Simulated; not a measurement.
# C2H7AlSi: single points with varied inputs, part 2 of 2

Gaussian basis; the settings change from run to run. Earlier steps stand in the parts before.

### Step 9. LC-wPBE/def2-TZVPP

This run has unrestricted orbitals, a grid of angular degree 23, a point charge of 0.50 e beside it.

File in.yaml:

```yaml
crystal:
  periodic: [false, false, false]
  atoms:
    - {symbol: C, position_ang: [-0.880396, 1.268387, -0.090213]}
    - {symbol: C, position_ang: [-0.072554, 0.022589, -0.383983]}
    - {symbol: Al, position_ang: [1.782121, -0.527492, -0.630997]}
    - {symbol: Si, position_ang: [0.210900, -1.436004, 0.826789]}
    - {symbol: H, position_ang: [-1.947216, 1.051853, 0.029912]}
    - {symbol: H, position_ang: [-0.542016, 1.737067, 0.837207]}
    - {symbol: H, position_ang: [-0.782557, 2.016210, -0.883039]}
    - {symbol: H, position_ang: [-0.434700, -0.482752, -1.306910]}
    - {symbol: H, position_ang: [3.104139, -0.181327, -1.432379]}
    - {symbol: H, position_ang: [-0.732132, -2.591200, 0.829917]}
    - {symbol: H, position_ang: [0.359711, -0.934227, 2.224295]}
basis:
  gaussian: {orbitals: def2-TZVPP, final_grid: {core_spheres: 8, valence_spheres: 7, degree: 23}, point_charges: [{charge: 0.50, position_ang: [5.771, -0.573, -0.713]}]}
magnetization: {spin_polarized: true, initial_magnetization: 0}
hamiltonian: {xc: {name: LC-wPBE}}
output: {forces: true}
```

Command:

```console
$ dft run in.yaml --threads 2 --pin off --events-out ev --progress --plain --max-ram 4352MiB
```

The program printed:

```text
Functional definition: LC-wPBE
  name "LC-wPBE"
  cite "Vydrov & Scuseria, J. Chem. Phys. 125, 234109 (2006) doi:10.1063/1.2409292"
  cite "Heyd & Scuseria, J. Chem. Phys. 120, 7274 (2004) doi:10.1063/1.1668634"
  cite "Ernzerhof & Perdew, J. Chem. Phys. 109, 3313 (1998) doi:10.1063/1.476928"
  cite "Perdew, Burke & Ernzerhof, Phys. Rev. Lett. 77, 3865 (1996) doi:10.1103/PhysRevLett.77.3865"
  parent pbe
  parameter omega = 0.4/bohr
  exchange = pbe_x_sr(omega) + exact_x_lr(omega)
  correlation = pbe_c
1330 factors; their error is unknown
468 factors; integrals over basis functions are off by at most 3.6e-5 eV
mean field evaluation 1: about -16650.4119 eV, gradient 3.4e1 eV
mean field evaluation 2: about -16651.4174 eV, gradient 3.1e1 eV
mean field evaluation 4: about -16656.0798 eV, gradient 1.1e0 eV
mean field evaluation 8: about -16656.0570 eV, gradient 3.2e-1 eV
mean field evaluation 16: about -16656.0574 eV, gradient 8.9e-5 eV
mean field -16656.05735853 eV, -612.0988180448 hartree, gradient 8.9e-5 eV, S^2 0.000000; 0 other end points of the search recorded, 0 dependent functions left out
the calculation of the forces begins
reference -16656.05735854 eV, -612.0988180451 hartree; 23, 23 occupied and 221, 221 virtual orbitals, 1330 factors
Total energy: -16656.05735854 eV, -612.0988180451 hartree
Atom 0 at    -0.880396     1.268387    -0.090213 Å, force    -0.042098     0.108546     0.036122 eV/Å
Atom 1 at    -0.072554     0.022589    -0.383983 Å, force     0.250796    -0.227820    -0.116265 eV/Å
Atom 2 at     1.782121    -0.527492    -0.630997 Å, force    -0.586563    -0.048615     0.191509 eV/Å
Atom 3 at     0.210900    -1.436004     0.826789 Å, force     0.013710     0.185716    -0.024802 eV/Å
Atom 4 at    -1.947216     1.051853     0.029912 Å, force     0.123633     0.003873    -0.021382 eV/Å
Atom 5 at    -0.542016     1.737067     0.837207 Å, force    -0.035883    -0.028900    -0.069588 eV/Å
Atom 6 at    -0.782557     2.016210    -0.883039 Å, force    -0.011483    -0.086895     0.073355 eV/Å
Atom 7 at    -0.434700    -0.482752    -1.306910 Å, force     0.012019     0.044945     0.089914 eV/Å
Atom 8 at     3.104139    -0.181327    -1.432379 Å, force     0.173424    -0.000532     0.065825 eV/Å
Atom 9 at    -0.732132    -2.591200     0.829917 Å, force     0.160472     0.096874    -0.061032 eV/Å
Atom 10 at     0.359711    -0.934227     2.224295 Å, force     0.025382    -0.050337    -0.121529 eV/Å
Dipole moment:    -0.206115     0.112206    -0.119575 e Å
```

It took 7 s on 2 threads of Arm Neoverse V1, shared host; peak memory 0.53 GiB.

Largest force 0.619 eV/Å, dipole 1.27 D, ⟨S²⟩ 0.000.

### Step 10. r2SCANh/cc-pVTZ-DK

Set apart from the defaults: charge -1, multiplicity 2, D3(BJ) with three-body dispersion.

Edit in.yaml of step 9 so:

```diff
@@ -15,5 +15,6 @@
 basis:
-  gaussian: {orbitals: def2-TZVPP, final_grid: {core_spheres: 8, valence_spheres: 7, degree: 23}, point_charges: [{charge: 0.50, position_ang: [5.771, -0.573, -0.713]}]}
-magnetization: {spin_polarized: true, initial_magnetization: 0}
-hamiltonian: {xc: {name: LC-wPBE}}
+  gaussian: {orbitals: cc-pVTZ-DK}
+total_charge: -1
+magnetization: {spin_polarized: true, initial_magnetization: 1}
+hamiltonian: {xc: {name: r2SCANh}, dispersion: d3bjatm}
 output: {forces: true}
```

Launched as before.

The program printed, shortened:

```text
Functional definition: r2SCANh
  name "r2SCANh"
  cite "Bursch, Neugebauer, Ehlert & Grimme, J. Chem. Phys. 156, 134105 (2022) doi:10.1063/5.0086040"
  cite "Furness, Kaplan, Ning, Perdew & Sun, J. Phys. Chem. Lett. 11, 8208 (2020) doi:10.1021/acs.jpclett.0c02405"
  cite "Furness, Kaplan, Ning, Perdew & Sun, J. Phys. Chem. Lett. 11, 9248 (2020) doi:10.1021/acs.jpclett.0c03077"
  parent r2scan
[...]
1289 factors; their error is unknown
[...]
mean field -16688.82396224 eV, -613.3029685212 hartree, gradient 6.0e-5 eV, S^2 0.767333; 0 other end points of the search recorded, 0 dependent functions left out
[...]
reference -16688.82397924 eV, -613.3029691460 hartree; 24, 23 occupied and 202, 203 virtual orbitals, 1289 factors
Total energy: -16688.89430617 eV, -613.3055536128 hartree
Relativity: scalar
Atom 0 at    -0.880396     1.268387    -0.090213 Å, force     0.123353    -0.077959     0.137487 eV/Å
Atom 1 at    -0.072554     0.022589    -0.383983 Å, force    -0.915395    -0.276250    -0.672520 eV/Å
Atom 2 at     1.782121    -0.527492    -0.630997 Å, force     0.922548    -0.099994     0.100463 eV/Å
Atom 3 at     0.210900    -1.436004     0.826789 Å, force     0.794947     0.168842    -0.244731 eV/Å
Atom 4 at    -1.947216     1.051853     0.029912 Å, force    -0.108042     0.050458     0.022134 eV/Å
Atom 5 at    -0.542016     1.737067     0.837207 Å, force     0.022875     0.056317     0.006488 eV/Å
Atom 6 at    -0.782557     2.016210    -0.883039 Å, force    -0.003839     0.048893    -0.014344 eV/Å
Atom 7 at    -0.434700    -0.482752    -1.306910 Å, force    -0.272471     0.302003     0.384708 eV/Å
Atom 8 at     3.104139    -0.181327    -1.432379 Å, force     0.144299     0.015225    -0.102727 eV/Å
Atom 9 at    -0.732132    -2.591200     0.829917 Å, force    -0.354317    -0.139704     0.154424 eV/Å
Atom 10 at     0.359711    -0.934227     2.224295 Å, force    -0.353958    -0.047831     0.228620 eV/Å
Dipole moment:    -0.834264     0.319235     0.098108 e Å
```

Wall time 20 s (2 threads of Arm Neoverse V1, shared host); peak memory 0.77 GiB.

Largest force 1.169 eV/Å, ⟨S²⟩ 0.767.

### Step 11. All runs side by side

| level | charge | multiplicity | geometry | functions | energy (eV) | time |
| --- | --- | --- | --- | --- | --- | --- |
| wB97M-V/cc-pVTZ-DK | 0 | 1 | relaxed | 226 | -16688.690 | 19 s |
| PBEsol/cc-pVDZ | 0 | 1 | shaken | 99 | -16611.894 | 4 s |
| r2SCANh/aug-cc-pVTZ | -1 | 2 | scaled | 353 | -16659.430 | 81 s |
| B2GP-PLYP/aug-cc-pVTZ | 0 | 1 | shaken | 353 | -16650.683 | 65 s |
| rPW86-PBE/def2-mTZVP | 0 | 3 | scaled | 103 | -16674.941 | 19 s |
| B3LYP/def2-mTZVP | 0 | 1 | relaxed | 103 | -16663.223 | 8 s |
| BLYP/STO-3G | 1 | 2 | relaxed | 35 | -16455.924 | 1.2 s |
| LC-wPBE/def2-TZVPP | 0 | 1 | relaxed, point charge | 244 | -16656.057 | 7 s |
| r2SCANh/cc-pVTZ-DK | -1 | 2 | relaxed | 226 | -16688.894 | 20 s |

### Step 12. What came out

The summary covers parts 1 to 2.

| quantity | value |
| --- | --- |
| runs | 9 |
| quickest | BLYP/STO-3G, 1.2 s |
| slowest | r2SCANh/aug-cc-pVTZ, 81 s |
| spread of total energies, same state and geometry | 25.5 eV |
| dipole, same state and geometry | 1.13 to 1.19 D |

**Reading.** r2SCANh/aug-cc-pVTZ took 67 times as long as BLYP/STO-3G. The jobs differ in tasks and options as well as level. Total energies at one charge and spin differ by 25 eV between levels, so only differences within one level mean anything. Some of these runs are scalar-relativistic and others not, which shifts the totals of all-electron atoms past neon by eV; core potentials, where a basis has them, take the core out of the total altogether. At the PBE0-D4/def2-TZVP geometry and in the same state, runs without warnings or point charges leave forces up to 0.32 eV/Å (B3LYP/def2-mTZVP), against 3.7 eV/Å where the atoms were moved.
